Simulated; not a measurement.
# YPt2: structure and electronic properties

Aim: for YPt2, find the equilibrium cell, compute bands, density of states and charges and measure the bulk modulus from energies at several volumes.

Computed with an electronic-structure code (DFT PBEsol, scalar-relativistic, plane waves, PAW, unless a step's input says otherwise).

## 1. Starting point

Symmetry: Fd-3m, No. 227, cubic system. The conventional cell has a = 7.590 Å, b = 7.590 Å, c = 7.590 Å, α = 90.00°, β = 90.00°, γ = 90.00°. Y (site symmetry -43m) has 12 Pt at 3.15 Å and 4 Y at 3.29 Å as nearest neighbours. Pt (site symmetry -3m) has 6 Pt at 2.68 Å as nearest neighbours.

Structure file:

```
CELL_PARAMETERS angstrom
0.00000 3.79500 3.79500
3.79500 0.00000 3.79500
3.79500 3.79500 0.00000
ATOMIC_POSITIONS crystal
Y 0.50000 0.50000 0.50000
Y 0.75000 0.75000 0.75000
Pt 0.12500 0.12500 0.12500
Pt 0.62500 0.12500 0.12500
Pt 0.12500 0.12500 0.62500
Pt 0.12500 0.62500 0.12500
```

The structure comes from the Crystallography Open Database.

## 2. Probe: one point at the start

The input, input.yaml:

```yaml
crystal:
  lattice:
    - [0.0, 3.795, 3.795]
    - [3.795, 0.0, 3.795]
    - [3.795, 3.795, 0.0]
  atoms:
    - { symbol: "Y", position: [0.5, 0.5, 0.5] }
    - { symbol: "Y", position: [0.75, 0.75, 0.75] }
    - { symbol: Pt, position: [0.125, 0.125, 0.125] }
    - { symbol: Pt, position: [0.625, 0.125, 0.125] }
    - { symbol: Pt, position: [0.125, 0.125, 0.625] }
    - { symbol: Pt, position: [0.125, 0.625, 0.125] }
basis:
  ecutwfc: 420
kpoints:
  mp_grid: { grid: [4, 4, 4] }
hamiltonian:
  xc: pbesol
scf:
  occupations: { method: gaussian, width: 0.1 }
output:
  forces: true
  stress: true
  eigenvalues: true
```

Started as:

```
dft run input.yaml --threads 1 --pin off --max-ram 2560MiB --backend cpu --events-out ev --progress --plain --runs-dir out
```

What it wrote, shortened:

```text
[...]
SCF converged after 6 iterations
Free energy (F): -57132.132958 eV
[...]
E sigma→0 (E₀):  -57132.124947 eV
Entropy (-TS):   -0.016022 eV (-2.670 meV/atom)
Fermi energy:    18.878445 eV
[...]
--- Forces (eV/Å), atoms counted from 1 ---
  atom   1  Y      0.00000000    -0.00000000    -0.00000000
  atom   2  Y      0.00000000    -0.00000000     0.00000000
  atom   3  Pt     0.00000000     0.00000000    -0.00000000
  atom   4  Pt     0.00000000    -0.00000000     0.00000000
  atom   5  Pt     0.00000000     0.00000000     0.00000000
  atom   6  Pt     0.00000000    -0.00000000    -0.00000000
[...]
--- Stress (GPa, compression-positive) ---
        0.499681       0.000000      -0.000000
       -0.000000       0.499681       0.000000
        0.000000       0.000000       0.499681
  P = ⅓ Tr σ = 0.4997 GPa (4.997 kbar)
--- Band table (eV; the first three rows and the last of 8) ---
[...]
```

Wall time 2.5 s (1 thread of Arm Neoverse V2, shared host); peak memory 0.37 GiB.

Read-out: pressure 0.5 GPa, largest force 0.00 eV/Å, gap on this mesh none (metal). The gap decides the next run's mesh: 8×8×8 points.

## 3. The relaxation

Changes to input.yaml since step 2:

```diff
@@ -15,3 +15,3 @@
 kpoints:
-  mp_grid: { grid: [4, 4, 4] }
+  mp_grid: { grid: [8, 8, 8] }
 hamiltonian:
@@ -24 +24,6 @@
   eigenvalues: true
+relax:
+  adjacent_minimum: "off"
+  f_tol: 0.005
+  max_steps: 80
+  cell: { stress_tol: 0.05 }
```

Started as:

```
dft run input.yaml --threads 1 --pin off --max-ram 2560MiB --backend cpu --events-out ev --progress --plain --runs-dir out
```

What it wrote:

```text
Warning: RAYON_NUM_THREADS=1 ignored (pool sized by the plan → 1); use --threads N
Engine: dft, aarch64-unknown-linux-gnu
Pseudopotentials: kind: paw
Pseudopotential: Y, paw, valence charge 11, recommended cutoff 420 eV (normal), Y.paw
Pseudopotential: Pt, paw, valence charge 18, recommended cutoff 420 eV (normal), Pt.paw
Functional definition: PBEsol
  exchange = pbesol_x
  correlation = pbesol_c
Crystal: 6 atoms, lattice volume = 109.311 Å³
Basis set: ecut = 420 eV, 2109 PW (Γ), exchange–correlation on 72×72×72 points (8 copies of the dense FFT grid, shifted against one another)
Bands: 57, of which v1, the nominal top of the filled ones, is band 47 counted from 1 (46 counted from 0)
Symmetry: 48 space group operations
Space group: Fd-3m (ITA 227), of the structure as read, at distance tolerance 4.8e-5 Å
k-points: 29 of 512
Non-local potential: Y, projectors of the file, l = 0: 3, l = 1: 2, l = 2: 2, l = 3: 1
Non-local potential: Pt, projectors of the file, l = 0: 3, l = 1: 2, l = 2: 2, l = 3: 1
PAW form: soft (Blöchl's): semilocal exchange-correlation on the pseudo side does not see the compensation charge
PAW frozen core: Y, regenerated for the run's functional, and the local potential with it (the file was generated under x = pbe(κ = 0.804, μ = 0.2195149727645171), c = pbe(β = 0.06672455060314922))
PAW frozen core: Pt, regenerated for the run's functional, and the local potential with it (the file was generated under x = pbe(κ = 0.804, μ = 0.2195149727645171), c = pbe(β = 0.06672455060314922))
PAW one-centre angular grid: Y, 590 points (default); XC on 64 Gauss nodes
PAW one-centre angular grid: Pt, 590 points (default); XC on 64 Gauss nodes
Initial density: superposition of atomic densities (neutral atoms: chi_scale 0, normalization atom), corrected by the library's trained network
Initial wavefunctions: pseudopotential atomic-orbital guess
Functional: x = pbesol(κ = 0.804, μ = 0.12345679012345678), c = pbesol(β = 0.046)
SCF iter   1: F=—  HF=-57132.064775 eV  |F-HF|=—  |Δ(HF+E_count)|=         —  Δρ=7.04e-3  dr2=6.13e-2  ethr=1.77e-3  ⟨swp⟩=5.3  Hψ=5295  notcnv=0
preconditioner: auto → Kerker (q_TF=auto, 2.661 Å⁻¹)  [metal: Δε(μ)=0.050 eV  Ē_g=10.091 eV  σ=0.100 eV  W_gap=0.27  n_scr=26 (ndim 8)  ℏωp=27.0 eV  f_vac=0.000  D(μ)=3.70/eV (n_scr^D=26)]
SCF iter   2: F=—  HF=-57132.058716 eV  |F-HF|=—  |Δ(HF+E_count)|=   6.06e-3  Δρ=3.35e-3  dr2=1.25e-2  ethr=6.52e-5  ⟨swp⟩=1.9  Hψ=2077  notcnv=0  defer=1
SCF iter   3: F=—  HF=-57132.056855 eV  |F-HF|=—  |Δ(HF+E_count)|=   1.86e-3  Δρ=5.59e-4  dr2=1.69e-4  ethr=1.33e-5  ⟨swp⟩=2.0  Hψ=2084  notcnv=0  defer=1
SCF iter   4: F=—  HF=-57132.056870 eV  |F-HF|=—  |Δ(HF+E_count)|=   1.44e-5  Δρ=1.16e-4  dr2=1.72e-5  ethr=1.80e-7  ⟨swp⟩=2.6  Hψ=2797  notcnv=0  defer=1
SCF iter   5: F=—  HF=-57132.056870 eV  |F-HF|=—  |Δ(HF+E_count)|=   8.69e-8  Δρ=2.77e-5  dr2=7.05e-7  ethr=1.83e-8  ⟨swp⟩=2.0  Hψ=1976  notcnv=0  defer=1
SCF iter   6: F=—  HF=-57132.056870 eV  |F-HF|=—  |Δ(HF+E_count)|=   5.42e-8  Δρ=7.95e-6  dr2=1.09e-7  ethr=1.06e-10  ⟨swp⟩=7.9  Hψ=6098  notcnv=0
SCF iter   7: F=-57132.056870 eV  HF=-57132.056870 eV  |F-HF|=1.40e-9  |Δ(HF+E_count)|=   1.30e-8  Δρ=1.12e-6  dr2=2.47e-9  ethr=1.06e-10  ⟨swp⟩=3.0  Hψ=4504  notcnv=0
SCF 1 converged in 7 iterations: F = -57132.056870 eV  dr2 = 2.47e-9
relax step   1: F+E_penalty+E_count = -57132.05686967 eV  Δ(F+E_penalty+E_count) = +0.000e0 eV  max|allowed force component| = 1.619e-17 eV/Å  Δτ_max = 0.0000 Å  P = +0.354 GPa  Ω = 109.311 Å³  (7 SCF iters, dr2 threshold 1.00e-7 eV, accepted)
Crystal: 6 atoms, lattice volume = 109.892 Å³
Initial density: handed on by an earlier stage of this run
Initial wavefunctions: those handed on with the density
iter 1 solved again at ethr=6.23e-6 eV; its pass at ethr=3.10e-3 eV (dr2=5.85e-3 eV) is discarded
SCF iter   1: F=—  HF=-57132.057191 eV  |F-HF|=—  |Δ(HF+E_count)|=         —  Δρ=1.48e-3  dr2=6.40e-3  ethr=6.23e-6  ⟨swp⟩=1.0  Hψ=4872  notcnv=0
preconditioner: auto → Kerker (q_TF=auto, 2.658 Å⁻¹)  [metal: Δε(μ)=0.020 eV  Ē_g=10.090 eV  σ=0.100 eV  W_gap=0.11  n_scr=26 (ndim 8)  ℏωp=27.0 eV  f_vac=0.000  D(μ)=3.27/eV (n_scr^D=14)]
SCF iter   2: F=—  HF=-57132.056304 eV  |F-HF|=—  |Δ(HF+E_count)|=   8.87e-4  Δρ=3.75e-4  dr2=2.49e-4  ethr=6.23e-6  ⟨swp⟩=1.6  Hψ=1721  notcnv=0
SCF iter   3: F=—  HF=-57132.056264 eV  |F-HF|=—  |Δ(HF+E_count)|=   4.05e-5  Δρ=2.15e-4  dr2=7.37e-5  ethr=2.65e-7  ⟨swp⟩=1.1  Hψ=1662  notcnv=0
SCF iter   4: F=—  HF=-57132.056245 eV  |F-HF|=—  |Δ(HF+E_count)|=   1.86e-5  Δρ=2.98e-5  dr2=1.36e-6  ethr=7.84e-8  ⟨swp⟩=2.1  Hψ=2378  notcnv=0
SCF iter   5: F=-57132.056245 eV  HF=-57132.056245 eV  |F-HF|=4.06e-8  |Δ(HF+E_count)|=   7.13e-8  Δρ=7.96e-6  dr2=7.22e-8  ethr=3.33e-10  ⟨swp⟩=5.0  Hψ=5950  notcnv=0
SCF 2 converged in 5 iterations: F = -57132.056245 eV  dr2 = 7.22e-8
relax step   2: F+E_penalty+E_count = -57132.05624515 eV  Δ(F+E_penalty+E_count) = +6.245e-4 eV  max|allowed force component| = 6.322e-17 eV/Å  Δτ_max = 0.0000 Å  P = -0.612 GPa  Ω = 109.892 Å³  energy of the carried Pulay correction = -1.460e-4 eV  (5 SCF iters, dr2 threshold 3.13e-7 eV, rejected (line search))
Crystal: 6 atoms, lattice volume = 109.523 Å³
iter 1 solved again at ethr=2.56e-6 eV; its pass at ethr=3.10e-3 eV (dr2=2.41e-3 eV) is discarded
SCF iter   1: F=—  HF=-57132.057423 eV  |F-HF|=—  |Δ(HF+E_count)|=         —  Δρ=9.47e-4  dr2=2.57e-3  ethr=2.56e-6  ⟨swp⟩=1.0  Hψ=4828  notcnv=0
preconditioner: auto → Kerker (q_TF=auto, 2.660 Å⁻¹)  [metal: Δε(μ)=0.023 eV  Ē_g=10.090 eV  σ=0.100 eV  W_gap=0.13  n_scr=26 (ndim 8)  ℏωp=27.0 eV  f_vac=0.000  D(μ)=3.47/eV (n_scr^D=26)]
SCF iter   2: F=—  HF=-57132.057070 eV  |F-HF|=—  |Δ(HF+E_count)|=   3.53e-4  Δρ=2.35e-4  dr2=9.36e-5  ethr=2.56e-6  ⟨swp⟩=1.5  Hψ=1718  notcnv=0
SCF iter   3: F=—  HF=-57132.057055 eV  |F-HF|=—  |Δ(HF+E_count)|=   1.50e-5  Δρ=1.35e-4  dr2=2.80e-5  ethr=9.96e-8  ⟨swp⟩=1.1  Hψ=1660  notcnv=0
SCF iter   4: F=—  HF=-57132.057047 eV  |F-HF|=—  |Δ(HF+E_count)|=   7.75e-6  Δρ=1.88e-5  dr2=5.43e-7  ethr=2.97e-8  ⟨swp⟩=2.2  Hψ=2562  notcnv=0
SCF iter   5: F=—  HF=-57132.057048 eV  |F-HF|=—  |Δ(HF+E_count)|=   1.01e-6  Δρ=5.01e-6  dr2=2.97e-8  ethr=5.78e-10  ⟨swp⟩=2.4  Hψ=2877  notcnv=0
SCF iter   6: F=—  HF=-57132.057048 eV  |F-HF|=—  |Δ(HF+E_count)|=   8.91e-9  Δρ=8.84e-7  dr2=1.29e-9  ethr=3.16e-11  ⟨swp⟩=2.0  Hψ=2322  notcnv=0
SCF iter   7: F=-57132.057048 eV  HF=-57132.057048 eV  |F-HF|=1.46e-11  |Δ(HF+E_count)|=  1.53e-10  Δρ=1.81e-7  dr2=3.95e-11  ethr=1.00e-12  ⟨swp⟩=3.0  Hψ=5857  notcnv=0
SCF 3 converged in 7 iterations: F = -57132.057048 eV  dr2 = 3.95e-11
relax step   3: F+E_penalty+E_count = -57132.05704805 eV  Δ(F+E_penalty+E_count) = -1.784e-4 eV  max|allowed force component| = 7.479e-17 eV/Å  Δτ_max = 0.0000 Å  P = -0.003 GPa  Ω = 109.523 Å³  energy of the carried Pulay correction = -5.338e-5 eV  (7 SCF iters, accepted)
Initial wavefunctions: pseudopotential atomic-orbital guess (no wavefunctions were taken with the density)
iter 1 solved again at ethr=6.72e-8 eV; its pass at ethr=3.10e-3 eV (dr2=6.32e-5 eV) is discarded
SCF iter   1: F=—  HF=-57132.057109 eV  |F-HF|=—  |Δ(HF+E_count)|=         —  Δρ=4.44e-6  dr2=3.54e-9  ethr=6.72e-8  ⟨swp⟩=3.0  Hψ=8996  notcnv=0
eigensolver tolerance schedule: the retry pair's looser diagonalisation over-reported the residual by 17837.02 of it (diagonalisation noise at 0.63 of the residual, at the tolerance the schedule requests for it); recorded, not acted on — ethr = c·dr2/N_el stays at c = 1.0e-1
preconditioner: auto → Kerker (q_TF=auto, 2.660 Å⁻¹)  [metal: Δε(μ)=0.027 eV  Ē_g=10.097 eV  σ=0.100 eV  W_gap=0.15  n_scr=26 (ndim 8)  ℏωp=27.0 eV  f_vac=0.000  D(μ)=3.39/eV (n_scr^D=26)]
SCF iter   2: F=—  HF=-57132.057107 eV  |F-HF|=—  |Δ(HF+E_count)|=   1.96e-6  Δρ=2.40e-6  dr2=1.24e-9  ethr=3.77e-12  ⟨swp⟩=3.0  Hψ=3539  notcnv=0
SCF iter   3: F=—  HF=-57132.057107 eV  |F-HF|=—  |Δ(HF+E_count)|=  4.66e-10  Δρ=8.63e-7  dr2=1.38e-10  ethr=1.31e-12  ⟨swp⟩=1.3  Hψ=1983  notcnv=0
SCF iter   4: F=-57132.057107 eV  HF=-57132.057107 eV  |F-HF|=7.28e-12  |Δ(HF+E_count)|=  9.46e-11  Δρ=1.02e-7  dr2=1.98e-11  ethr=1.00e-12  ⟨swp⟩=5.1  Hψ=5457  notcnv=0
SCF 4 converged in 4 iterations: F = -57132.057107 eV  dr2 = 1.98e-11
relax step   4: F+E_penalty+E_count = -57132.05710689 eV  Δ(F+E_penalty+E_count) = -5.884e-5 eV  max|allowed force component| = 5.628e-17 eV/Å  Δτ_max = 0.0000 Å  P = -0.003 GPa  Ω = 109.523 Å³  stress off target by 3.28e-3 GPa  SCF on the basis re-selected at this cell (its energy is not comparable with the rows above)  (4 SCF iters)
basis re-selected at this cell: Δ(F+E_penalty+E_count) = -5.884e-5 eV, ΔP = -0.001 GPa vs the last step (what re-selecting the basis moved, of the pressure what is left beyond the Pulay correction that the steps carried, after the strain that the cell walked since its last selection, with what the two solves' SCF thresholds leave and, on support functions, any second-order correction that the steps lacked; it is no measure of the basis error at this ecutwfc). This SCF's stress stands 3.28e-3 GPa from its target on what of the cell is left free (relax.cell.stress_tol is 5.00e-2 GPa) and its largest allowed force component is 5.63e-17 eV/Å (relax.f_tol is 5.00e-3 eV/Å): within both
SCF converged after 4 iterations
Free energy (F): -57132.057107 eV
Harris-Foulkes:  -57132.057107 eV  (|F-HF|=7.28e-12)
Internal energy: -57132.040146 eV  (E = F + TS)
E sigma→0 (E₀):  -57132.048627 eV
Entropy (-TS):   -0.016960 eV (-2.827 meV/atom)
Fermi energy:    18.783087 eV
--- Per-component energies (eV) ---
  E_band       = -898.439228
  E_kinetic    = 3168.368090
  E_local      = -8889.437290  (includes V_loc(G=0)·N_el)
  E_nonlocal   = 909.604978
  E_hartree    = 3401.074679
  E_xc         = -1391.325140
  E_vxc        = -1614.577073  (∫ρ·V_xc dr)
  E_paw        = -42811.772462  (= ΣΔE_a)
  E_vpaw       = -1274.548457  (= ΣTr[D̂ρ^β])
  E_aug_tail   = 0.000706  (compensation charges beyond the density's cutoff)
  E_ewald      = -11519.999179
  E_core_change = 1.445470  (= ΣΔE_core)
  E_smearing   = -0.016960  (= −TS)
  E_closure    = -0.000000  (closes the sum)
  Σ components = -57132.057107   (vs F -57132.057107, Δ=0.00e0)
--- Forces (eV/Å), atoms counted from 1 ---
  atom   1  Y     -0.00000000     0.00000000     0.00000000
  atom   2  Y      0.00000000    -0.00000000    -0.00000000
  atom   3  Pt     0.00000000     0.00000000    -0.00000000
  atom   4  Pt    -0.00000000     0.00000000    -0.00000000
  atom   5  Pt    -0.00000000     0.00000000    -0.00000000
  atom   6  Pt    -0.00000000     0.00000000    -0.00000000
  max |Σ_I F_I| component: 1.39e-17 eV/Å
--- Stress (GPa, compression-positive) ---
       -0.003282       0.000000       0.000000
        0.000000      -0.003282       0.000000
        0.000000       0.000000      -0.003282
  P = ⅓ Tr σ = -0.0033 GPa (-0.033 kbar)
--- Band table (eV; the first three rows and the last of 29) ---
  k-point 0: bands = ["-79.8409", "-79.8055", "-79.8055", "-79.8055", "-34.4316", "-34.1322", "-34.1322", "-34.1322", "-34.0343", "-34.0343", "-33.8426", "-33.8426", "-33.8426", "-33.8238", "-33.8238", "-33.8238", "-23.8634", "-23.7368", "-4.0601", "-4.0601", "-4.0601", "-3.7073", "-3.7073", "-3.7073", "9.6194", "12.0937", "12.5037", "12.5037", "12.5037", "13.7028", "13.7028", "14.0732", "14.0732", "14.0732", "16.7728", "16.7728", "16.7728", "16.9129", "16.9129", "16.9129", "16.9916", "16.9916", "17.7196", "17.7196", "18.3719", "18.3719", "18.3719", "19.3413", "19.4047", "19.4047", "19.4047", "20.7757", "20.7757", "20.7757", "23.8241", "23.8241", "25.3536"]
  k-point 1: bands = ["-79.8399", "-79.8065", "-79.8055", "-79.8055", "-34.4182", "-34.1292", "-34.1263", "-34.1263", "-34.0312", "-34.0312", "-33.8499", "-33.8499", "-33.8426", "-33.8412", "-33.8259", "-33.8259", "-23.8596", "-23.7404", "-4.0647", "-4.0647", "-4.0569", "-3.7137", "-3.7018", "-3.7018", "9.7781", "12.2113", "12.5617", "12.5862", "12.5862", "13.7559", "13.7559", "13.9907", "14.1130", "14.1130", "16.5364", "16.5860", "16.5860", "16.7081", "16.7081", "16.8985", "16.9545", "16.9545", "17.8241", "17.8241", "18.0558", "18.3566", "18.3566", "18.7663", "19.4046", "19.6161", "19.6161", "20.6796", "20.6796", "21.2649", "23.7003", "23.7003", "25.5006"]
  k-point 2: bands = ["-79.8372", "-79.8093", "-79.8055", "-79.8055", "-34.3837", "-34.1184", "-34.1122", "-34.1122", "-34.0194", "-34.0194", "-33.8891", "-33.8744", "-33.8744", "-33.8426", "-33.8279", "-33.8279", "-23.8494", "-23.7502", "-4.0752", "-4.0752", "-4.0561", "-3.7217", "-3.6894", "-3.6894", "10.2085", "12.4910", "12.7752", "12.7935", "12.7935", "13.7969", "13.9143", "13.9143", "14.2599", "14.2599", "15.9255", "16.1427", "16.1427", "16.2790", "16.2790", "16.7864", "16.8642", "16.9324", "16.9324", "17.5011", "17.5011", "18.6549", "18.8949", "18.8949", "19.4044", "19.7938", "19.7938", "20.5808", "20.5808", "21.7082", "23.5084", "23.5084", "24.4428"]
  k-point 28: bands = ["-79.8233", "-79.8233", "-79.8055", "-79.8055", "-34.2114", "-34.2114", "-34.0467", "-34.0467", "-33.9825", "-33.9825", "-33.9643", "-33.9643", "-33.8823", "-33.8823", "-33.8682", "-33.8682", "-23.7993", "-23.7993", "-4.1395", "-4.1395", "-3.8854", "-3.8854", "-3.6305", "-3.6305", "12.2428", "12.2428", "13.5923", "13.5923", "13.9316", "13.9316", "14.0395", "14.0395", "14.6116", "14.6116", "14.8487", "14.8487", "15.2329", "15.2329", "15.4715", "15.4715", "16.3329", "16.3329", "16.4186", "16.4186", "17.5957", "17.5957", "18.6721", "18.6721", "20.3804", "20.3804", "20.5299", "20.5299", "22.0363", "22.0363", "22.8083", "22.8083", "23.0046"]
--- Relaxed structure (3 steps of the walk, 2 accepted, 1 SCFs on fresh bases) ---
  F+E_penalty+E_count = -57132.05710689 eV   max|allowed force component| = 5.628e-17 eV/Å   (the final SCF, on the basis selected at the relaxed cell)
  cell:  # Å, volume = 109.5233 Å³
    - [1.273843008223897e-35, 3.7974507897953886, 3.7974507897953886]
    - [3.7974507897953886, 4.816718874846612e-35, 3.7974507897953886]
    - [3.7974507897953886, 3.7974507897953886, -4.10018218272067e-35]
  atoms:
    - { symbol: Y, position: [0.5, 0.5, 0.5] }
    - { symbol: Y, position: [0.75, 0.75, 0.75] }
    - { symbol: Pt, position: [0.125, 0.125, 0.125] }
    - { symbol: Pt, position: [0.6250000000000001, 0.125, 0.12499999999999994] }
    - { symbol: Pt, position: [0.125, 0.125, 0.6250000000000001] }
    - { symbol: Pt, position: [0.125, 0.6250000000000001, 0.12499999999999994] }
```

It took 36 s on 1 thread of Arm Neoverse V2, shared host; peak memory 0.45 GiB.

The steps of the relaxation:

```
step  E - E(step 1) (eV/cell)  largest force component (eV/Å)  pressure (GPa)  volume (Å³)
   1                   0.0000                          0.0000            0.35       109.31
   2                   0.0006                          0.0000           -0.61       109.89
   3                  -0.0002                          0.0000            0.00       109.52
   4                  -0.0002                          0.0000            0.00       109.52
```

Step 1 is the start. Step 4 repeats the geometry before it on a plane-wave basis chosen anew for that cell, so its energy need not be comparable with the rows above. Step 2 was tried and not accepted.

Lengths and angles in the start's conventional setting:

|  | before | after | change |
| --- | --- | --- | --- |
| a (Å) | 7.590 | 7.595 | +0.1 % |
| b (Å) | 7.590 | 7.595 | +0.1 % |
| c (Å) | 7.590 | 7.595 | +0.1 % |
| volume (Å³/atom) | 18.22 | 18.25 | +0.2 % |
| shortest distance (Å) | 2.683 | 2.685 | +0.1 % |
| space group (0.01 Å) | Fd-3m | Fd-3m | same |

Forces and stress were held to the start's 48 operations: a distortion of lower symmetry was not tested.

[end of part 1 of 2]
